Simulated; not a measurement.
**H8N2OSi2: single points with varied inputs**

How do the results and run time of H8N2OSi2 respond when the settings are drawn wide?

Computed with an electronic-structure code, Gaussian basis. Level: the settings change from run to run.

## (1) The relaxed structure

An earlier PBE0-D4 in a triple-zeta def2 set relaxation fixed the geometry.

SMILES `N[Si](N)(O)[SiH3]`, 13 atoms, charge 0, spin multiplicity 1.

Atoms are counted from 1 here; the program's logs count them from 0.

Bond lengths: N1–Si2 1.705 Å, N1–H6 1.005 Å, N1–H7 1.006 Å, Si2–N3 1.706 Å, Si2–O4 1.654 Å, Si2–Si5 2.355 Å, N3–H8 1.006 Å, N3–H9 1.008 Å, O4–H10 0.958 Å, Si5–H11 1.490 Å, Si5–H12 1.490 Å, Si5–H13 1.494 Å. Angles: Si2–N1–H6 121.1°, Si2–N1–H7 120.4°, H6–N1–H7 112.6°, N1–Si2–N3 106.5°, N1–Si2–O4 101.4°, N1–Si2–Si5 117.2°, N3–Si2–O4 118.5°, N3–Si2–Si5 105.3°, O4–Si2–Si5 108.5°, Si2–N3–H8 122.0°, Si2–N3–H9 121.1°, H8–N3–H9 112.2°, Si2–O4–H10 116.9°, Si2–Si5–H11 110.8°, Si2–Si5–H12 111.6°, Si2–Si5–H13 112.1°, H11–Si5–H12 107.9°, H11–Si5–H13 107.1° and more.

## (2) B3LYP/cc-pVTZ-DK

Options: atoms shaken by 0.03 Å, D3(BJ) with three-body dispersion, relativity set to none, high accuracy.

in.yaml reads:

```yaml
crystal:
  periodic: [false, false, false]
  atoms:
    - {symbol: N, position_ang: [-0.888590, 1.378788, -1.034120]}
    - {symbol: Si, position_ang: [0.227628, 0.328322, -0.358412]}
    - {symbol: N, position_ang: [1.097292, 1.203653, 0.744939]}
    - {symbol: O, position_ang: [0.900637, -0.347129, -1.719268]}
    - {symbol: Si, position_ang: [-0.618078, -1.488979, 0.868083]}
    - {symbol: H, position_ang: [-1.491071, 2.003745, -0.494491]}
    - {symbol: H, position_ang: [-1.282842, 1.176638, -2.022994]}
    - {symbol: H, position_ang: [1.581712, 0.726161, 1.488349]}
    - {symbol: H, position_ang: [1.561400, 2.024446, 0.519348]}
    - {symbol: H, position_ang: [1.509406, -1.132122, -1.613674]}
    - {symbol: H, position_ang: [-1.429185, -2.405262, -0.034359]}
    - {symbol: H, position_ang: [-1.636320, -1.038441, 1.948413]}
    - {symbol: H, position_ang: [0.375207, -2.333701, 1.555098]}
basis:
  gaussian: {orbitals: cc-pVTZ-DK}
hamiltonian: {xc: {name: B3LYP}, dispersion: d3bjatm, pseudopotentials: {relativity: none}}
accuracy: high
```

Started as:

```console
dft run in.yaml --threads 4 --pin off --events-out ev --progress --plain --max-ram 10444MiB
```

What it wrote:

```text
Functional definition: B3LYP
  name "B3LYP"
  cite "Stephens, Devlin, Chabalowski & Frisch, J. Phys. Chem. 98, 11623 (1994) doi:10.1021/j100096a001"
  cite "Becke, Phys. Rev. A 38, 3098 (1988) doi:10.1103/PhysRevA.38.3098"
  cite "Lee, Yang & Parr, Phys. Rev. B 37, 785 (1988) doi:10.1103/PhysRevB.37.785"
  cite "Vosko, Wilk & Nusair, Can. J. Phys. 58, 1200 (1980) doi:10.1139/p80-159"
  parameter a0 = 0.2
  parameter ax = 0.72
  parameter ac = 0.81
  exchange = (1 - a0 - ax)*slater_x + ax*b88_x + a0*exact_x
  correlation = (1 - ac)*vwn_rpa_c + ac*lyp_c
4858 factors; integrals over basis functions are off by at most 1.4e-8 eV
mean field evaluation 1: about -20895.0322 eV, gradient 9.9e1 eV
mean field evaluation 2: about -20863.7552 eV, gradient 1.5e2 eV
mean field evaluation 4: about -20911.7673 eV, gradient 9.8e0 eV
mean field evaluation 8: about -20912.0610 eV, gradient 7.2e-1 eV
mean field evaluation 16: about -20912.0620 eV, gradient 2.3e-4 eV
mean field -20912.06202004 eV, -768.5041045319 hartree, gradient 3.1e-8 eV, S^2 0.000000; 0 other end points of the search recorded, 0 dependent functions left out
reference -20912.06207213 eV, -768.5041064459 hartree; 29, 29 occupied and 241, 241 virtual orbitals, 4858 factors
WARN: the results are in doubt because the basis set is contracted for relativity, which is off
Total energy: -20912.59592488 eV, -768.5237251727 hartree
In doubt: the basis set is contracted for relativity, which is off
```

Run time: 20 s. Hardware: 4 threads of Arm Neoverse V2, shared host; peak memory 2.2 GiB.

## (3) HSE06/def2-SVPD

This run has unrestricted orbitals.

in.yaml reads:

```yaml
crystal:
  periodic: [false, false, false]
  atoms:
    - {symbol: N, position_ang: [-0.883223, 1.375045, -1.056460]}
    - {symbol: Si, position_ang: [0.218104, 0.276876, -0.357363]}
    - {symbol: N, position_ang: [1.146810, 1.168475, 0.762482]}
    - {symbol: O, position_ang: [0.970642, -0.331062, -1.698929]}
    - {symbol: Si, position_ang: [-0.684019, -1.517564, 0.872297]}
    - {symbol: H, position_ang: [-1.446701, 1.980200, -0.484624]}
    - {symbol: H, position_ang: [-1.312554, 1.170945, -1.943043]}
    - {symbol: H, position_ang: [1.618523, 0.728818, 1.534404]}
    - {symbol: H, position_ang: [1.573725, 2.044680, 0.504748]}
    - {symbol: H, position_ang: [1.498346, -1.120990, -1.579114]}
    - {symbol: H, position_ang: [-1.450162, -2.435690, -0.017149]}
    - {symbol: H, position_ang: [-1.606115, -1.040448, 1.940964]}
    - {symbol: H, position_ang: [0.377125, -2.333785, 1.536588]}
basis:
  gaussian: {orbitals: def2-SVPD}
magnetization: {spin_polarized: true, initial_magnetization: 0}
hamiltonian: {xc: {name: HSE06}}
output: {forces: true}
```

Same command.

What it wrote (excerpt; [...] marks lines left out):

```text
Functional definition: HSE06
  name "HSE06"
  cite "Heyd, Scuseria & Ernzerhof, J. Chem. Phys. 118, 8207 (2003) doi:10.1063/1.1564060"
  cite "Krukau, Vydrov, Izmaylov & Scuseria, J. Chem. Phys. 125, 224106 (2006) doi:10.1063/1.2404663"
  cite "Heyd & Scuseria, J. Chem. Phys. 120, 7274 (2004) doi:10.1063/1.1668634"
  cite "Ernzerhof & Perdew, J. Chem. Phys. 109, 3313 (1998) doi:10.1063/1.476928"
  cite "Perdew, Burke & Ernzerhof, Phys. Rev. Lett. 77, 3865 (1996) doi:10.1103/PhysRevLett.77.3865"
  parent pbe
[...]
  # The whole range is PBE's own exchange, as in plane waves. The composition of these papers is wPBEh.
[...]
1537 factors; their error is unknown
218 factors; integrals over basis functions are off by at most 3.5e-7 eV
[...]
Atom 3 at     0.970642    -0.331062    -1.698929 Å, force     0.339326    -0.303401    -0.623522 eV/Å
Atom 4 at    -0.684019    -1.517564     0.872297 Å, force     0.016199     0.019032    -0.029566 eV/Å
Atom 5 at    -1.446701     1.980200    -0.484624 Å, force    -0.117794     0.152268     0.093936 eV/Å
Atom 6 at    -1.312554     1.170945    -1.943043 Å, force    -0.105378    -0.011480    -0.193970 eV/Å
Atom 7 at     1.618523     0.728818     1.534404 Å, force     0.109014    -0.062437     0.180856 eV/Å
Atom 8 at     1.573725     2.044680     0.504748 Å, force     0.083824     0.192086    -0.020615 eV/Å
Atom 9 at     1.498346    -1.120990    -1.579114 Å, force     0.076090    -0.060640    -0.072539 eV/Å
Atom 10 at    -1.450162    -2.435690    -0.017149 Å, force    -0.064398    -0.075279    -0.077972 eV/Å
Atom 11 at    -1.606115    -1.040448     1.940964 Å, force    -0.075095     0.050422     0.087442 eV/Å
Atom 12 at     0.377125    -2.333785     1.536588 Å, force     0.093245    -0.063521     0.054056 eV/Å
Dipole moment:     0.119451     0.098308     0.121400 e Å
```

Run time: 6 s. Hardware: 4 threads of Arm Neoverse V2, shared host; peak memory 0.68 GiB.

Largest force 0.772 eV/Å, dipole 0.94 D, ⟨S²⟩ 0.000.

## (4) PBE/def2-TZVPD

Options: charge +1, multiplicity 2, finite nuclei.

in.yaml, as its differences from that of step 3:

```diff
@@ -17,5 +17,6 @@
 basis:
-  gaussian: {orbitals: def2-SVPD}
-magnetization: {spin_polarized: true, initial_magnetization: 0}
-hamiltonian: {xc: {name: HSE06}}
+  gaussian: {orbitals: def2-TZVPD, nuclear_model: gaussian}
+total_charge: 1
+magnetization: {spin_polarized: true, initial_magnetization: 1}
+hamiltonian: {xc: {name: PBE}}
 output: {forces: true}
```

Same command.

What it wrote (excerpt; [...] marks lines left out):

```text
Functional definition: PBE
  name "PBE"
  cite "Perdew, Burke & Ernzerhof, Phys. Rev. Lett. 77, 3865 (1996) doi:10.1103/PhysRevLett.77.3865"
  parent pbe
[...]
1500 factors; their error is unknown
[...]
mean field -20895.77902191 eV, -767.9057153874 hartree, gradient 1.6e-5 eV, S^2 0.753203; 6 other end points of the search recorded, 0 dependent functions left out
[...]
reference -20895.77908098 eV, -767.9057175581 hartree; 29, 28 occupied and 243, 244 virtual orbitals, 1500 factors
Total energy: -20895.77908098 eV, -767.9057175581 hartree
Atom 0 at    -0.883223     1.375045    -1.056460 Å, force    -0.254454    -0.348128     0.317805 eV/Å
Atom 1 at     0.218104     0.276876    -0.357363 Å, force     1.387195     0.628373    -0.670817 eV/Å
Atom 2 at     1.146810     1.168475     0.762482 Å, force    -0.005533    -0.543110    -0.322450 eV/Å
Atom 3 at     0.970642    -0.331062    -1.698929 Å, force    -0.562260     0.297043     0.332562 eV/Å
Atom 4 at    -0.684019    -1.517564     0.872297 Å, force    -1.230864    -1.244372     0.987220 eV/Å
Atom 5 at    -1.446701     1.980200    -0.484624 Å, force    -0.454554     0.475459     0.362507 eV/Å
Atom 6 at    -1.312554     1.170945    -1.943043 Å, force    -0.219924     0.081073    -0.780524 eV/Å
Atom 7 at     1.618523     0.728818     1.534404 Å, force     0.200954    -0.144782     0.499687 eV/Å
Atom 8 at     1.573725     2.044680     0.504748 Å, force     0.008420     0.620496     0.033411 eV/Å
Atom 9 at     1.498346    -1.120990    -1.579114 Å, force     0.558345    -0.687545    -0.159441 eV/Å
Atom 10 at    -1.450162    -2.435690    -0.017149 Å, force     0.063017     0.221943    -0.362116 eV/Å
Atom 11 at    -1.606115    -1.040448     1.940964 Å, force     0.036750     0.319270    -0.059105 eV/Å
Atom 12 at     0.377125    -2.333785     1.536588 Å, force     0.472907     0.324280    -0.178739 eV/Å
Dipole moment:    -0.061704     0.189209     0.157317 e Å
```

It took 20 s on 4 threads of Arm Neoverse V2, shared host; peak memory 1.1 GiB.

Largest force 2.010 eV/Å, ⟨S²⟩ 0.753.

## (5) B97M-V/STO-3G

in.yaml, as its differences from that of step 4:

```diff
@@ -17,6 +17,4 @@
 basis:
-  gaussian: {orbitals: def2-TZVPD, nuclear_model: gaussian}
-total_charge: 1
-magnetization: {spin_polarized: true, initial_magnetization: 1}
-hamiltonian: {xc: {name: PBE}}
+  gaussian: {orbitals: STO-3G}
+hamiltonian: {xc: {name: B97M-V}}
 output: {forces: true}
```

Same command.

What it wrote (excerpt; [...] marks lines left out):

```text
Functional definition: B97M-V
  name "B97M-V"
  cite "Mardirossian & Head-Gordon, J. Chem. Phys. 142, 074111 (2015) doi:10.1063/1.4907719"
  cite "Becke, J. Chem. Phys. 107, 8554 (1997) doi:10.1063/1.475007"
  cite "Vydrov & Van Voorhis, J. Chem. Phys. 133, 244103 (2010) doi:10.1063/1.3521275"
  # Of w^i u^j: cxij and so on, Table III.
[...]
  gx(w, u) = cx00 + cx01*u + cx02*u^2 + (cx10 + cx11*u)*w
  gss(w, u) = css00 + css02*u^2 + css10*w + (css32*w^3 + css42*w^4)*u^2
  gos(w, u) = cos00 + cos01*u + cos03*u^3 + cos10*w + cos32*w^3*u^2
[...]
      + integral(e_c_pw_mod_opposite_spin*gos(b97_w_opposite, b97_u_opposite)) + vv10(b, c)
509 factors; integrals over basis functions are off by at most 3.5e-5 eV
[...]
mean field -20660.97694397 eV, -759.2768981779 hartree, gradient 7.1e-6 eV, S^2 0.000000; 0 other end points of the search recorded, 0 dependent functions left out
[...]
Atom 3 at     0.970642    -0.331062    -1.698929 Å, force    -1.124604     2.580428    -2.171460 eV/Å
Atom 4 at    -0.684019    -1.517564     0.872297 Å, force     0.053217     0.052664     0.134660 eV/Å
Atom 5 at    -1.446701     1.980200    -0.484624 Å, force    -0.695709     0.607488     0.541177 eV/Å
Atom 6 at    -1.312554     1.170945    -1.943043 Å, force    -0.588126    -0.175292    -0.880497 eV/Å
Atom 7 at     1.618523     0.728818     1.534404 Å, force     0.612759    -0.392088     0.794514 eV/Å
Atom 8 at     1.573725     2.044680     0.504748 Å, force     0.550071     0.824369    -0.170790 eV/Å
Atom 9 at     1.498346    -1.120990    -1.579114 Å, force     1.379455    -2.295723     1.068722 eV/Å
Atom 10 at    -1.450162    -2.435690    -0.017149 Å, force     0.496698     0.581788     0.692822 eV/Å
Atom 11 at    -1.606115    -1.040448     1.940964 Å, force     0.581022    -0.447063    -0.701672 eV/Å
Atom 12 at     0.377125    -2.333785     1.536588 Å, force    -0.807435     0.532323    -0.454214 eV/Å
Dipole moment:     0.128461    -0.005600     0.069052 e Å
```

Run time: 3 s. Hardware: 4 threads of Arm Neoverse V2, shared host.

Largest force 3.555 eV/Å, dipole 0.70 D.

(Part 1 of 2 ends here.)
